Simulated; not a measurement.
# C₁₀H₂₀OS: single points with varied inputs, part 2 of 2

Gaussian basis; the settings change from run to run. Earlier steps stand in the parts before.

## (4) B3LYP5/def2-mTZVPP

Options: atoms shaken by 0.03 Å.

in.yaml

```yaml
crystal:
  periodic: [false, false, false]
  atoms:
    - {symbol: C, position_ang: [-5.721739, 0.518609, 0.333487]}
    - {symbol: C, position_ang: [-4.374039, 0.641767, -0.271401]}
    - {symbol: C, position_ang: [-3.287964, -0.164266, 0.413870]}
    - {symbol: C, position_ang: [-1.898937, 0.003713, -0.135660]}
    - {symbol: C, position_ang: [-0.843718, -0.914422, 0.464881]}
    - {symbol: C, position_ang: [0.571806, -0.807186, -0.044041]}
    - {symbol: C, position_ang: [1.210608, 0.559423, 0.092549]}
    - {symbol: C, position_ang: [2.651616, 0.687281, -0.476202]}
    - {symbol: S, position_ang: [3.790365, -0.373057, 0.422771]}
    - {symbol: C, position_ang: [5.283771, 0.028541, -0.471007]}
    - {symbol: C, position_ang: [6.543324, -0.730493, 0.065826]}
    - {symbol: O, position_ang: [5.333842, 0.803361, -1.352057]}
    - {symbol: H, position_ang: [-6.111659, -0.476356, 0.172036]}
    - {symbol: H, position_ang: [-6.449140, 1.135810, -0.159253]}
    - {symbol: H, position_ang: [-5.780979, 0.645967, 1.409142]}
    - {symbol: H, position_ang: [-4.375943, 0.523295, -1.362052]}
    - {symbol: H, position_ang: [-4.034504, 1.817739, -0.110163]}
    - {symbol: H, position_ang: [-3.598088, -1.222320, 0.272477]}
    - {symbol: H, position_ang: [-3.240355, -0.067438, 1.515922]}
    - {symbol: H, position_ang: [-1.608820, 1.083387, -0.041966]}
    - {symbol: H, position_ang: [-1.916905, -0.156536, -1.268833]}
    - {symbol: H, position_ang: [-1.199527, -1.908874, 0.373171]}
    - {symbol: H, position_ang: [-0.829336, -0.660521, 1.616162]}
    - {symbol: H, position_ang: [1.196680, -1.580449, 0.397197]}
    - {symbol: H, position_ang: [0.520943, -1.013274, -1.142692]}
    - {symbol: H, position_ang: [0.619179, 1.341957, -0.412064]}
    - {symbol: H, position_ang: [1.237898, 0.881365, 1.188611]}
    - {symbol: H, position_ang: [3.074815, 1.714461, -0.377169]}
    - {symbol: H, position_ang: [2.627642, 0.357978, -1.546429]}
    - {symbol: H, position_ang: [7.396945, -0.462762, -0.536003]}
    - {symbol: H, position_ang: [6.343321, -1.782909, 0.024450]}
    - {symbol: H, position_ang: [6.709059, -0.431792, 1.175847]}
basis:
  gaussian: {orbitals: def2-mTZVPP}
hamiltonian: {xc: {name: B3LYP5}}
output: {forces: true}
```

On the command line:

```bash
$ dft run in.yaml --threads 4 --pin off --events-out ev --progress --plain --max-ram 6963MiB
```

What it wrote:

```text
Functional definition: B3LYP5
  name "B3LYP5"
  cite "Stephens, Devlin, Chabalowski & Frisch, J. Phys. Chem. 98, 11623 (1994) doi:10.1021/j100096a001"
  cite "Becke, Phys. Rev. A 38, 3098 (1988) doi:10.1103/PhysRevA.38.3098"
  cite "Lee, Yang & Parr, Phys. Rev. B 37, 785 (1988) doi:10.1103/PhysRevB.37.785"
  cite "Vosko, Wilk & Nusair, Can. J. Phys. 58, 1200 (1980) doi:10.1139/p80-159"
  parameter a0 = 0.2
  parameter ax = 0.72
  parameter ac = 0.81
  exchange = (1 - a0 - ax)*slater_x + ax*b88_x + a0*exact_x
  correlation = (1 - ac)*vwn5_c + ac*lyp_c
3177 factors; integrals over basis functions are off by at most 1.2e-3 eV
mean field evaluation 1: about -23544.8904 eV, gradient 1.1e2 eV
mean field evaluation 2: about -23508.0276 eV, gradient 1.7e2 eV
mean field evaluation 4: about -23572.8718 eV, gradient 1.1e1 eV
mean field evaluation 8: about -23573.5982 eV, gradient 1.4e0 eV
mean field evaluation 16: about -23573.6029 eV, gradient 8.9e-4 eV
mean field -23573.60287303 eV, -866.3139268219 hartree, gradient 5.8e-5 eV, S^2 0.000000; 0 other end points of the search recorded, 0 dependent functions left out
the calculation of the forces begins
reference -23573.60332139 eV, -866.3139432989 hartree; 52, 52 occupied and 289, 289 virtual orbitals, 3177 factors
Total energy: -23573.60332139 eV, -866.3139432989 hartree
Atom 0 at    -5.721739     0.518609     0.333487 Å, force    -0.993477    -1.029834    -0.022837 eV/Å
Atom 1 at    -4.374039     0.641767    -0.271401 Å, force     2.050914     4.286501     0.854614 eV/Å
Atom 2 at    -3.287964    -0.164266     0.413870 Å, force    -0.448649    -1.861763     0.179405 eV/Å
Atom 3 at    -1.898937     0.003713    -0.135660 Å, force     0.739986     1.182499    -2.186044 eV/Å
Atom 4 at    -0.843718    -0.914422     0.464881 Å, force    -0.267278     1.680864     3.017889 eV/Å
Atom 5 at     0.571806    -0.807186    -0.044041 Å, force    -0.120230     0.084264    -1.779770 eV/Å
Atom 6 at     1.210608     0.559423     0.092549 Å, force     0.703932     1.413837     1.460534 eV/Å
Atom 7 at     2.651616     0.687281    -0.476202 Å, force    -0.849684     0.320254    -0.759575 eV/Å
Atom 8 at     3.790365    -0.373057     0.422771 Å, force     0.221725    -0.679455     0.488221 eV/Å
Atom 9 at     5.283771     0.028541    -0.471007 Å, force     1.386627    -1.963704     2.223453 eV/Å
Atom 10 at     6.543324    -0.730493     0.065826 Å, force    -0.996925     1.380251     1.646870 eV/Å
Atom 11 at     5.333842     0.803361    -1.352057 Å, force    -0.033009     1.762117    -2.088584 eV/Å
Atom 12 at    -6.111659    -0.476356     0.172036 Å, force    -0.121075    -0.711640    -0.070499 eV/Å
Atom 13 at    -6.449140     1.135810    -0.159253 Å, force    -0.335639     0.722418    -0.099266 eV/Å
Atom 14 at    -5.780979     0.645967     1.409142 Å, force     0.262064     0.426777     0.213416 eV/Å
Atom 15 at    -4.375943     0.523295    -1.362052 Å, force    -0.004574    -0.283712     0.210606 eV/Å
Atom 16 at    -4.034504     1.817739    -0.110163 Å, force    -0.767816    -2.497885    -0.599554 eV/Å
Atom 17 at    -3.598088    -1.222320     0.272477 Å, force     0.285417     0.112870     0.118239 eV/Å
Atom 18 at    -3.240355    -0.067438     1.515922 Å, force    -0.374990     0.442672    -0.366961 eV/Å
Atom 19 at    -1.608820     1.083387    -0.041966 Å, force    -0.093543    -0.732509     0.093163 eV/Å
Atom 20 at    -1.916905    -0.156536    -1.268833 Å, force    -0.038783     0.086310     1.169390 eV/Å
Atom 21 at    -1.199527    -1.908874     0.373171 Å, force    -0.228261    -1.211184    -0.000750 eV/Å
Atom 22 at    -0.829336    -0.660521     1.616162 Å, force    -0.015493    -0.672955    -1.778694 eV/Å
Atom 23 at     1.196680    -1.580449     0.397197 Å, force     0.060018    -0.094613     0.113822 eV/Å
Atom 24 at     0.520943    -1.013274    -1.142692 Å, force     0.243836    -0.144874     0.521868 eV/Å
Atom 25 at     0.619179     1.341957    -0.412064 Å, force     0.050167    -0.343079     0.075103 eV/Å
Atom 26 at     1.237898     0.881365     1.188611 Å, force    -0.095125    -0.418258    -1.141026 eV/Å
Atom 27 at     3.074815     1.714461    -0.377169 Å, force    -0.630906    -0.636388    -0.346809 eV/Å
Atom 28 at     2.627642     0.357978    -1.546429 Å, force     0.253738     0.498130     0.757969 eV/Å
Atom 29 at     7.396945    -0.462762    -0.536003 Å, force     0.285012     0.089929    -0.147273 eV/Å
Atom 30 at     6.343321    -1.782909     0.024450 Å, force     0.051282    -0.702840     0.043564 eV/Å
Atom 31 at     6.709059    -0.431792     1.175847 Å, force    -0.179258    -0.505001    -1.800482 eV/Å
Dipole moment:    -0.204077    -0.189765     0.169761 e Å
```

Run time: 13 s. Hardware: 4 threads of Arm Neoverse V2, shared host; peak memory 1.6 GiB.

Largest force 4.828 eV/Å, dipole 1.57 D.

## (5) r2SCAN50/def2-SVPD

Options: density fitting with def2-universal-jkfit, the search for lower states set to off.

in.yaml

```yaml
crystal:
  periodic: [false, false, false]
  atoms:
    - {symbol: C, position_ang: [-5.742141, 0.483611, 0.313066]}
    - {symbol: C, position_ang: [-4.338113, 0.700690, -0.239703]}
    - {symbol: C, position_ang: [-3.287611, -0.199827, 0.406127]}
    - {symbol: C, position_ang: [-1.879262, 0.006381, -0.145264]}
    - {symbol: C, position_ang: [-0.832674, -0.891575, 0.513051]}
    - {symbol: C, position_ang: [0.571039, -0.785664, -0.084529]}
    - {symbol: C, position_ang: [1.225765, 0.584890, 0.089780]}
    - {symbol: C, position_ang: [2.630962, 0.682968, -0.489707]}
    - {symbol: S, position_ang: [3.797606, -0.399034, 0.412996]}
    - {symbol: C, position_ang: [5.298057, 0.028999, -0.472182]}
    - {symbol: C, position_ang: [6.516992, -0.692924, 0.048440]}
    - {symbol: O, position_ang: [5.309143, 0.820080, -1.386058]}
    - {symbol: H, position_ang: [-6.075169, -0.555837, 0.156496]}
    - {symbol: H, position_ang: [-6.478082, 1.145541, -0.169663]}
    - {symbol: H, position_ang: [-5.777754, 0.679787, 1.397569]}
    - {symbol: H, position_ang: [-4.337388, 0.530463, -1.332414]}
    - {symbol: H, position_ang: [-4.042684, 1.757459, -0.101837]}
    - {symbol: H, position_ang: [-3.581474, -1.258732, 0.272874]}
    - {symbol: H, position_ang: [-3.280857, -0.027763, 1.499677]}
    - {symbol: H, position_ang: [-1.601065, 1.069256, -0.021379]}
    - {symbol: H, position_ang: [-1.882972, -0.178826, -1.236966]}
    - {symbol: H, position_ang: [-1.170898, -1.941275, 0.440919]}
    - {symbol: H, position_ang: [-0.786970, -0.665747, 1.595658]}
    - {symbol: H, position_ang: [1.218125, -1.553741, 0.375141]}
    - {symbol: H, position_ang: [0.532225, -1.030438, -1.163268]}
    - {symbol: H, position_ang: [0.617925, 1.359043, -0.410778]}
    - {symbol: H, position_ang: [1.244312, 0.856569, 1.161692]}
    - {symbol: H, position_ang: [3.028940, 1.707332, -0.430388]}
    - {symbol: H, position_ang: [2.654395, 0.385382, -1.550625]}
    - {symbol: H, position_ang: [7.383907, -0.425466, -0.569964]}
    - {symbol: H, position_ang: [6.359553, -1.782210, 0.025529]}
    - {symbol: H, position_ang: [6.706169, -0.409393, 1.095709]}
basis:
  gaussian: {orbitals: def2-SVPD, fitting: {mean_field: def2-universal-jkfit}}
hamiltonian: {xc: {name: r2SCAN50}}
scf: {lower_state_search: off}
output: {forces: true}
```

Same command.

What it wrote:

```text
Functional definition: r2SCAN50
  name "r2SCAN50"
  cite "Bursch, Neugebauer, Ehlert & Grimme, J. Chem. Phys. 156, 134105 (2022) doi:10.1063/5.0086040"
  cite "Furness, Kaplan, Ning, Perdew & Sun, J. Phys. Chem. Lett. 11, 8208 (2020) doi:10.1021/acs.jpclett.0c02405"
  cite "Furness, Kaplan, Ning, Perdew & Sun, J. Phys. Chem. Lett. 11, 9248 (2020) doi:10.1021/acs.jpclett.0c03077"
  parent r2scan
  parameter a = 0.5
  parameter k0 = 0.174
  parameter k1 = 0.065
  parameter a1 = 4.9479
  exchange = (1 - a)*r2scan_x(k0 = k0, k1 = k1, a1 = a1) + a*exact_x
  correlation = r2scan_c
these checks for a lower state are left out or cut short: stability, starts, cluster_reference, orbital_swaps, neighbouring_geometries, increment
1315 factors; integrals over basis functions are off by at most 2.5e-1 eV
mean field evaluation 1: about -23545.8540 eV, gradient 7.0e1 eV
mean field evaluation 2: about -23545.3847 eV, gradient 7.5e1 eV
mean field evaluation 4: about -23557.1585 eV, gradient 3.5e0 eV
mean field evaluation 8: about -23557.1941 eV, gradient 7.3e-2 eV
mean field evaluation 16: about -23557.1942 eV, gradient 2.0e-5 eV
mean field -23557.19417962 eV, -865.7109184614 hartree, gradient 5.0e-6 eV, S^2 0.000000; 0 other end points of the search recorded, 0 dependent functions left out
the calculation of the forces begins
reference -23557.19419660 eV, -865.7109190852 hartree; 52, 52 occupied and 358, 358 virtual orbitals, 1315 factors
Total energy: -23557.19419660 eV, -865.7109190852 hartree
Atom 0 at    -5.742141     0.483611     0.313066 Å, force    -0.036426    -0.032954     0.041116 eV/Å
Atom 1 at    -4.338113     0.700690    -0.239703 Å, force     0.067653     0.064171    -0.079528 eV/Å
Atom 2 at    -3.287611    -0.199827     0.406127 Å, force    -0.023786    -0.098911     0.100737 eV/Å
Atom 3 at    -1.879262     0.006381    -0.145264 Å, force     0.015995     0.099704    -0.106147 eV/Å
Atom 4 at    -0.832674    -0.891575     0.513051 Å, force    -0.041942    -0.042335     0.096942 eV/Å
Atom 5 at     0.571039    -0.785664    -0.084529 Å, force     0.065413    -0.039844    -0.070499 eV/Å
Atom 6 at     1.225765     0.584890     0.089780 Å, force    -0.078765     0.089777     0.055035 eV/Å
Atom 7 at     2.630962     0.682968    -0.489707 Å, force     0.105713    -0.003972    -0.069980 eV/Å
Atom 8 at     3.797606    -0.399034     0.412996 Å, force     0.197512     0.502066    -0.630987 eV/Å
Atom 9 at     5.298057     0.028999    -0.472182 Å, force    -0.107271     0.660182    -0.711992 eV/Å
Atom 10 at     6.516992    -0.692924     0.048440 Å, force     0.039646     0.074892    -0.096476 eV/Å
Atom 11 at     5.309143     0.820080    -1.386058 Å, force    -0.019272    -1.182009     1.365668 eV/Å
Atom 12 at    -6.075169    -0.555837     0.156496 Å, force     0.134281     0.362639     0.043851 eV/Å
Atom 13 at    -6.478082     1.145541    -0.169663 Å, force     0.287721    -0.228673     0.159076 eV/Å
Atom 14 at    -5.777754     0.679787     1.397569 Å, force     0.032104    -0.061802    -0.382745 eV/Å
Atom 15 at    -4.337388     0.530463    -1.332414 Å, force    -0.006485     0.045143     0.410431 eV/Å
Atom 16 at    -4.042684     1.757459    -0.101837 Å, force    -0.113098    -0.395366    -0.033485 eV/Å
Atom 17 at    -3.581474    -1.258732     0.272874 Å, force     0.111363     0.395303     0.029848 eV/Å
Atom 18 at    -3.280857    -0.027763     1.499677 Å, force     0.001997    -0.045106    -0.406018 eV/Å
Atom 19 at    -1.601065     1.069256    -0.021379 Å, force    -0.096584    -0.399893    -0.027143 eV/Å
Atom 20 at    -1.882972    -0.178826    -1.236966 Å, force     0.000410     0.051984     0.407110 eV/Å
Atom 21 at    -1.170898    -1.941275     0.440919 Å, force     0.135225     0.395223     0.008363 eV/Å
Atom 22 at    -0.786970    -0.665747     1.595658 Å, force    -0.013820    -0.068316    -0.402346 eV/Å
Atom 23 at     1.218125    -1.553741     0.375141 Å, force    -0.267202     0.281459    -0.156212 eV/Å
Atom 24 at     0.532225    -1.030438    -1.163268 Å, force     0.002413     0.098318     0.397794 eV/Å
Atom 25 at     0.617925     1.359043    -0.410778 Å, force     0.231517    -0.311843     0.177058 eV/Å
Atom 26 at     1.244312     0.856569     1.161692 Å, force    -0.002808    -0.114568    -0.398380 eV/Å
Atom 27 at     3.028940     1.707332    -0.430388 Å, force    -0.177332    -0.409854     0.020559 eV/Å
Atom 28 at     2.654395     0.385382    -1.550625 Å, force    -0.028156     0.085197     0.424799 eV/Å
Atom 29 at     7.383907    -0.425466    -0.569964 Å, force    -0.324809    -0.093066     0.219152 eV/Å
Atom 30 at     6.359553    -1.782210     0.025529 Å, force     0.013922     0.386804    -0.014929 eV/Å
Atom 31 at     6.706169    -0.409393     1.095709 Å, force    -0.105129    -0.064350    -0.370673 eV/Å
Dipole moment:    -0.149911    -0.186177     0.231096 e Å
Checks for a lower state left out: stability, starts, cluster_reference, orbital_swaps, neighbouring_geometries, increment
```

Wall time 15 s (4 threads of Arm Neoverse V2, shared host); peak memory 1.3 GiB.

Largest force 1.806 eV/Å, dipole 1.60 D.

## (6) The runs in one table

| level | charge | multiplicity | geometry | functions | energy (eV) | time |
| --- | --- | --- | --- | --- | --- | --- |
| B97M-V/def2-mTZVP | 0 | 1 | relaxed | 296 | -23580.226 | 33 s |
| B3LYP/6-31G | 0 | 1 | shaken | 152 | -23555.924 | 5 s |
| B3LYP5/def2-mTZVPP | 0 | 1 | shaken | 341 | -23573.603 | 13 s |
| r2SCAN50/def2-SVPD | 0 | 1 | relaxed | 410 | -23557.194 | 15 s |

## (7) What came out

The summary covers parts 1 to 2.

```
                                         quantity                    value
                                             runs                        4
                                         quickest         B3LYP/6-31G, 5 s
                                          slowest  B97M-V/def2-mTZVP, 33 s
spread of total energies, same state and geometry                  23.0 eV
                  dipole, same state and geometry           1.37 to 1.60 D
```

What this shows: Run time spans a factor of 6, from B3LYP/6-31G to B97M-V/def2-mTZVP. The jobs differ in tasks and options as well as level. Total energies at one charge and spin differ by 23 eV between levels, so only differences within one level mean anything. At the r2SCAN-D4/def2-SVP geometry and in the same state, the sound runs without point charges leave forces up to 1.81 eV/Å (r2SCAN50/def2-SVPD), against 31.6 eV/Å where the atoms were moved.
